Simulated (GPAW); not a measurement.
Crystal: Ti3As.

```
CELL_PARAMETERS angstrom
5.02177 0.00000 0.00000
0.00000 5.02177 0.00000
0.00000 0.00000 5.02177
ATOMIC_POSITIONS crystal
As 0.00000 0.00000 0.00000
As 0.50000 0.50000 0.50000
Ti 0.00000 0.50000 0.75000
Ti 0.00000 0.50000 0.25000
Ti 0.75000 0.00000 0.50000
Ti 0.25000 0.00000 0.50000
Ti 0.50000 0.75000 0.00000
Ti 0.50000 0.25000 0.00000
```

The cell comes from a database or a generator and needn't be the stable form of this composition.

```yaml
Program: GPAW 26.7.0
Task: relaxation of cell and atoms
Functional: PBEsol
Dispersion: D3(BJ)
Potentials_or_basis: PAW data sets generated in the run's folder for this functional
Cutoff: 600 eV
Basis: pw
k_mesh: 4 × 4 × 4
Occupations: fermi-dirac, width 0.05 eV
Spin: no spin polarisation
```

At the start: pressure -11.3 GPa; volume 15.83 Å³/atom.

Question: Where does the relaxation end?

Answer: Over 4 steps the energy falls by 44.4 meV/atom and the volume is 14.49 Å³/atom (-8.5 %); space group Pm-3n (No. 223, to 0.05 Å).

Step by step:
```csv
step,energy change (eV),largest force (eV/Å),pressure (GPa),volume (Å³)
1,0.0000,0.0000,-11.32,126.64
2,-0.0491,0.0000,-10.68,125.88
3,-0.3554,0.0000,-1.06,116.79
4,-0.3552,0.0000,0.09,115.91
```

Final structure:
```
As Ti
1.0
     4.87568    0.00000    0.00000
     0.00000    4.87568    0.00000
     0.00000    0.00000    4.87568
As Ti
2 6
Cartesian
  0.0000 0.0000 0.0000
  2.4378 2.4378 2.4378
  0.0000 2.4378 3.6568
  0.0000 2.4378 1.2189
  3.6568 0.0000 2.4378
  1.2189 0.0000 2.4378
  2.4378 3.6568 0.0000
  2.4378 1.2189 0.0000
```

Caveat: the real-space grid changes only in steps as the cell moves; pairwise dispersion overbinds metals, which lowers pressure and volume.

Run time: the PBEsol+D3(BJ) cell relaxation behind this (8 atoms in its input) took 5.1 min (wall time) on one thread of Arm Neoverse V1. The host was shared with other jobs, which can slow a run.
